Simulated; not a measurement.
# NbH (quintet): from Hartree-Fock to the top rungs at distance Nb1–H2 = 1.401 Å, def2-TZVP

How much of the correlation energy of NbH (quintet) does each wave-function method recover here?

Method: def2-TZVP, core rule «outside noble gas», up to 4 orbitals frozen; program: unnamed code, Gaussian basis.

To be run: UHF; CCSD(T) on ROHF; CCSD(T) on UHF; CISD as a restricted active space (open shells left free, so some higher excitations enter); CCSDT(Q) on ROHF; CCSDT(Q) on UHF; CASSCF and MRCISD+Q, 6 electrons in 6 orbitals; CASSCF and NEVPT2, 6 electrons in 6 orbitals; CASSCF and MRCISD+Q, 6 electrons in 7 orbitals; CASSCF and NEVPT2, 6 electrons in 7 orbitals; Full CI.

21 further runs of the same task are left out: 6 for a known fault of the program, 12 that didn't finish, 3 set aside as unsound or not needed. Runs told in other sessions of the task aren't counted.

## 1. The geometry

The geometry derives from a PBE0/def2-TZVP stationary point (not a proven minimum). One bond is set to the value named and the two fragments are kept rigid. No spin-orbit coupling is included. Elements past krypton take def2 core potentials.

2 atoms, charge 0, spin multiplicity 5.

Atoms are counted from 1 here; the program's logs count them from 0.

Bond lengths: Nb1–H2 1.401 Å.

In the tables R marks a restricted open-shell determinant and U an unrestricted one; 'pair' is the active space of 6 electrons in 6 orbitals; 'valence' is the active space of 6 electrons in 7 orbitals; energies count from the table's Hartree-Fock row.

## 2. UHF

Input file in.yaml:

```yaml
crystal:
  periodic: [false, false, false]
  atoms:
    - {symbol: Nb, position_ang: [0.000000, 0.000000, 0.000000]}
    - {symbol: H, position_ang: [0.000000, 0.000000, 1.401000]}
basis:
  gaussian: {orbitals: def2-TZVP}
magnetization: {spin_polarized: true, initial_magnetization: 4}
hamiltonian: {xc: hf}
output: {orbitals: {seedname: orbitals}}
```

Started as:

```console
dft run in.yaml --threads 1 --pin off --events-out ev --progress --plain --max-ram 2393MiB
```

Log:

```text
Functional definition: HF
  name "HF"
  cite "Fock, Z. Phys. 61, 126 (1930) doi:10.1007/BF01340294"
  parent pbe
  exchange = exact_x
  correlation = 0
493 factors; their error is unknown
mean field evaluation 1: about -1545.4507 eV, gradient 1.3e1 eV
mean field evaluation 2: about -1546.2399 eV, gradient 4.8e0 eV
mean field evaluation 4: about -1546.4616 eV, gradient 8.5e-1 eV
mean field evaluation 8: about -1546.4967 eV, gradient 8.1e-2 eV
mean field evaluation 16: about -1546.5830 eV, gradient 2.6e-5 eV
mean field evaluation 32: about -1546.3258 eV, gradient 3.2e-1 eV
mean field evaluation 64: about -1546.1118 eV, gradient 1.5e0 eV
mean field evaluation 96: about -1546.5228 eV, gradient 1.8e0 eV
mean field evaluation 128: about -1546.3270 eV, gradient 3.3e-1 eV
mean field evaluation 160: about -1546.5829 eV, gradient 5.7e-2 eV
mean field -1546.58297967 eV, -56.8358761914 hartree, gradient 1.1e-5 eV, S^2 6.020122; 7 other end points of the search recorded, 0 dependent functions left out
reference -1546.58297967 eV, -56.8358761914 hartree; 9, 5 occupied and 37, 41 virtual orbitals, 493 factors
Total energy: -1546.58297967 eV, -56.8358761914 hartree
```

Wall time 0.97 s (1 thread of Intel Xeon at 2.60GHz, shared host).

From the report: ⟨S²⟩ of the determinant 6.020 (pure quintet: 6.00).

## 3. CCSD(T) on ROHF

Input file in.yaml:

```yaml
crystal:
  periodic: [false, false, false]
  atoms:
    - {symbol: Nb, position_ang: [0.000000, 0.000000, 0.000000]}
    - {symbol: H, position_ang: [0.000000, 0.000000, 1.401000]}
basis:
  gaussian: {orbitals: def2-TZVP}
magnetization: {spin_polarized: false, initial_magnetization: 4}
correlation: {method: ccsd_t, electrons: outside_noble_gas}
output: {forces: true}
```

Launched as before.

Log, cut to the lines that bear on the results:

```text
Functional definition: HF
  name "HF"
  cite "Fock, Z. Phys. 61, 126 (1930) doi:10.1007/BF01340294"
  parent pbe
[...]
407 factors; integrals over basis functions are off by at most 1.1e-3 eV
[...]
mean field -1546.41557360 eV, -56.8297241316 hartree, gradient 1.7e-6 eV, S^2 6.000000; 26 other end points of the search recorded, 0 dependent functions left out
[...]
determinant -1546.41557360 eV, -56.8297241316 hartree, with singles and doubles -1548.81889651 eV, -56.9180446195 hartree
determinant -1546.18230842 eV, -56.8211517945 hartree, with singles and doubles -1548.58379153 eV, -56.9094046711 hartree
determinant -1545.23188485 eV, -56.7862243725 hartree, with singles and doubles -1547.73630596 eV, -56.8782601507 hartree
determinant -1544.76661608 eV, -56.7691260605 hartree, with singles and doubles -1546.89967749 eV, -56.8475146213 hartree
[...]
determinant -1546.18230842 eV, -56.8211517945 hartree, with singles and doubles -1548.57806479 eV, -56.9091942171 hartree
[...]
4 core orbitals not correlated: weight in the atoms' cores, before any rotation towards them, 0.996 or more for the frozen orbitals, at most 0.003 for the correlated occupied ones
reference -1546.41557360 eV, -56.8297241316 hartree; 5, 1 occupied and 37, 41 virtual orbitals, 407 factors
second order -2.01348873 eV of doubles, -0.01751654 eV of singles
cycle   1  -2.39808705 eV  change   -1.5e-7 eV  update   6.4e-6
[...]
cycle  14  -2.39808751 eV  change    4.4e-8 eV  update   6.2e-8
perturbative correction -0.05828648 eV, -0.0021419886 hartree
[...]
Total energy: -1548.87194759 eV, -56.9199942107 hartree
Atom 0 at     0.000000     0.000000     0.000000 Å, force     0.000000     0.000000    -8.796113 eV/Å
Atom 1 at     0.000000     0.000000     1.401000 Å, force     0.000000    -0.000000     8.796113 eV/Å
Dipole moment:     0.000000     0.000000    -0.346266 e Å
```

Run time: 8 s. Hardware: 1 thread of Intel Xeon at 2.60GHz, shared host.

From the report: correlation -2.4564 eV; T1 0.032; largest double amplitude 0.06.

## 4. CCSD(T) on UHF

Edit in.yaml of step 3 so:

```diff
@@ -7,3 +7,3 @@
   gaussian: {orbitals: def2-TZVP}
-magnetization: {spin_polarized: false, initial_magnetization: 4}
+magnetization: {spin_polarized: true, initial_magnetization: 4}
 correlation: {method: ccsd_t, electrons: outside_noble_gas}
```

Launched as before.

Log, cut to the lines that bear on the results:

```text
Functional definition: HF
  name "HF"
  cite "Fock, Z. Phys. 61, 126 (1930) doi:10.1007/BF01340294"
  parent pbe
[...]
407 factors; integrals over basis functions are off by at most 1.1e-3 eV
[...]
mean field -1546.58313052 eV, -56.8358817350 hartree, gradient 2.9e-6 eV, S^2 6.020122; 27 other end points of the search recorded, 0 dependent functions left out
determinant -1546.58313052 eV, -56.8358817350 hartree, with singles and doubles -1548.91786308 eV, -56.9216815741 hartree
determinant -1546.33336987 eV, -56.8267032005 hartree, with singles and doubles -1548.66746200 eV, -56.9124795039 hartree
determinant -1545.36925646 eV, -56.7912726861 hartree, with singles and doubles -1547.81979030 eV, -56.8813281434 hartree
determinant -1544.90519395 eV, -56.7742187032 hartree, with singles and doubles -1546.97404495 eV, -56.8502475752 hartree
[...]
determinant -1546.33336987 eV, -56.8267032005 hartree, with singles and doubles -1548.66512764 eV, -56.9123937180 hartree
4 core orbitals not correlated: weight in the atoms' cores, before any rotation towards them, 0.995 or more for the frozen orbitals, at most 0.004 for the correlated occupied ones
reference -1546.58313052 eV, -56.8358817350 hartree; 5, 1 occupied and 37, 41 virtual orbitals, 407 factors
second order -1.97179686 eV of doubles, -0.00000000 eV of singles
cycle   1  -2.33284895 eV  change    5.5e-7 eV  update   3.3e-6
[...]
cycle   8  -2.33284792 eV  change   -2.6e-8 eV  update   9.6e-8
perturbative correction -0.05706003 eV, -0.0020969174 hartree
[...]
Total energy: -1548.97303847 eV, -56.9237092323 hartree
Atom 0 at     0.000000     0.000000     0.000000 Å, force    -0.000000     0.000000    -8.785189 eV/Å
Atom 1 at     0.000000     0.000000     1.401000 Å, force    -0.000000    -0.000000     8.785189 eV/Å
Dipole moment:     0.000000    -0.000000    -0.346981 e Å
```

It took 8 s on 1 thread of Intel Xeon at 2.60GHz, shared host.

From the report: ⟨S²⟩ of the determinant 6.020 (pure quintet: 6.00); correlation -2.3899 eV; T1 0.028; largest double amplitude 0.06.

## 5. CISD as a restricted active space (open shells left free, so some higher excitations enter)

Input file in.yaml:

```yaml
crystal:
  periodic: [false, false, false]
  atoms:
    - {symbol: Nb, position_ang: [0.000000, 0.000000, 0.000000]}
    - {symbol: H, position_ang: [0.000000, 0.000000, 1.401000]}
basis:
  gaussian: {orbitals: def2-TZVP}
magnetization: {spin_polarized: false, initial_magnetization: 4}
correlation: {active_space: {ras: {orbitals: [1, 4, 37], electrons: 6, max_holes: 2, max_particles: 2}, fixed_orbitals: true}}
```

Launched as before.

Log, cut to the lines that bear on the results:

```text
Functional definition: HF
  name "HF"
  cite "Fock, Z. Phys. 61, 126 (1930) doi:10.1007/BF01340294"
  parent pbe
[...]
407 factors; integrals over basis functions are off by at most 1.1e-3 eV
[...]
mean field -1546.41557360 eV, -56.8297241316 hartree, gradient 1.7e-6 eV, S^2 6.000000; 15 other end points of the search recorded, 0 dependent functions left out
reference -1546.41557360 eV, -56.8297241316 hartree; 9, 5 occupied and 37, 41 virtual orbitals, 407 factors
state -1548.75942562 eV, -56.9158591048 hartree
Total energy: -1548.75942562 eV, -56.9158591048 hartree
```

It took 2.8 s on 1 thread of Intel Xeon at 2.60GHz, shared host.

From the report: 10,808 determinants.

## 6. CCSDT(Q) on ROHF

Edit in.yaml of step 5 so:

```diff
@@ -8,2 +8,2 @@
 magnetization: {spin_polarized: false, initial_magnetization: 4}
-correlation: {active_space: {ras: {orbitals: [1, 4, 37], electrons: 6, max_holes: 2, max_particles: 2}, fixed_orbitals: true}}
+correlation: {method: ccsdt_q, electrons: outside_noble_gas}
```

The command is unchanged.

Log, cut to the lines that bear on the results:

```text
Functional definition: HF
  name "HF"
  cite "Fock, Z. Phys. 61, 126 (1930) doi:10.1007/BF01340294"
  parent pbe
[...]
679 factors; integrals over basis functions are off by at most 1.7e-7 eV
[...]
mean field -1546.41558070 eV, -56.8297243928 hartree, gradient 2.0e-6 eV, S^2 6.000000; 27 other end points of the search recorded, 0 dependent functions left out
[...]
determinant -1546.41558070 eV, -56.8297243928 hartree, with singles and doubles -1548.81972029 eV, -56.9180748928 hartree
determinant -1546.18231536 eV, -56.8211520496 hartree, with singles and doubles -1548.58403506 eV, -56.9094136204 hartree
determinant -1545.23189281 eV, -56.7862246649 hartree, with singles and doubles -1547.73679808 eV, -56.8782782359 hartree
determinant -1544.76662453 eV, -56.7691263709 hartree, with singles and doubles -1546.89998080 eV, -56.8475257678 hartree
[...]
determinant -1543.82516733 eV, -56.7345284572 hartree, with singles and doubles -1546.07241819 eV, -56.8171134028 hartree
determinant -1543.35165691 eV, -56.7171272701 hartree, with singles and doubles -1545.60601887 eV, -56.7999735439 hartree
determinant -1546.41558070 eV, -56.8297243928 hartree, with singles and doubles -1548.81367053 eV, -56.9178525682 hartree
determinant -1546.18231536 eV, -56.8211520496 hartree, with singles and doubles -1548.57807558 eV, -56.9091946138 hartree
[...]
4 core orbitals not correlated: weight in the atoms' cores, before any rotation towards them, 0.996 or more for the frozen orbitals, at most 0.003 for the correlated occupied ones
reference -1546.41558070 eV, -56.8297243928 hartree; 5, 1 occupied and 37, 41 virtual orbitals, 679 factors
second order -2.01349715 eV of doubles, -0.01751639 eV of singles
cycle   1  -2.27862499 eV  change   -2.5e-1 eV  update   5.3e-2
[...]
cycle  19  -2.47020284 eV  change    1.0e-8 eV  update   4.6e-7
perturbative correction -0.00198980 eV, -0.0000731240 hartree
Total energy: -1548.88777335 eV, -56.9205757967 hartree
```

It took 16 s on 1 thread of Intel Xeon at 2.60GHz, shared host.

From the report: correlation -2.4722 eV; T1 0.034; largest double amplitude 0.06.

## 7. CCSDT(Q) on UHF

Edit in.yaml of step 6 so:

```diff
@@ -7,3 +7,3 @@
   gaussian: {orbitals: def2-TZVP}
-magnetization: {spin_polarized: false, initial_magnetization: 4}
+magnetization: {spin_polarized: true, initial_magnetization: 4}
 correlation: {method: ccsdt_q, electrons: outside_noble_gas}
```

The command is unchanged.

Log, cut to the lines that bear on the results:

```text
Functional definition: HF
  name "HF"
  cite "Fock, Z. Phys. 61, 126 (1930) doi:10.1007/BF01340294"
  parent pbe
[...]
679 factors; integrals over basis functions are off by at most 1.7e-7 eV
[...]
mean field -1546.58313743 eV, -56.8358819888 hartree, gradient 2.9e-6 eV, S^2 6.020121; 28 other end points of the search recorded, 0 dependent functions left out
determinant -1546.58313743 eV, -56.8358819888 hartree, with singles and doubles -1548.91782395 eV, -56.9216801360 hartree
determinant -1546.33337646 eV, -56.8267034426 hartree, with singles and doubles -1548.66746567 eV, -56.9124796388 hartree
determinant -1545.36926402 eV, -56.7912729639 hartree, with singles and doubles -1547.81979767 eV, -56.8813284145 hartree
determinant -1544.90520186 eV, -56.7742189939 hartree, with singles and doubles -1546.97407587 eV, -56.8502487114 hartree
[...]
determinant -1543.45597868 eV, -56.7209610244 hartree, with singles and doubles -1545.67447383 eV, -56.8024892174 hartree
determinant -1543.38934404 eV, -56.7185122467 hartree, with singles and doubles -1545.62657202 eV, -56.8007288584 hartree
determinant -1546.58313743 eV, -56.8358819888 hartree, with singles and doubles -1548.91599015 eV, -56.9216127449 hartree
determinant -1546.33337646 eV, -56.8267034426 hartree, with singles and doubles -1548.66513819 eV, -56.9123941054 hartree
4 core orbitals not correlated: weight in the atoms' cores, before any rotation towards them, 0.995 or more for the frozen orbitals, at most 0.004 for the correlated occupied ones
reference -1546.58313743 eV, -56.8358819888 hartree; 5, 1 occupied and 37, 41 virtual orbitals, 679 factors
second order -1.97180495 eV of doubles, -0.00000000 eV of singles
cycle   1  -2.21487644 eV  change   -2.4e-1 eV  update   5.1e-2
[...]
cycle  19  -2.40380383 eV  change   -5.1e-8 eV  update   4.4e-7
perturbative correction -0.00188003 eV, -0.0000690898 hartree
Total energy: -1548.98882129 eV, -56.9242892400 hartree
```

It took 16 s on 1 thread of Intel Xeon at 2.60GHz, shared host.

From the report: ⟨S²⟩ of the determinant 6.020 (pure quintet: 6.00); correlation -2.4057 eV; T1 0.029; largest double amplitude 0.06.

(Continued in part 2 of 2.)
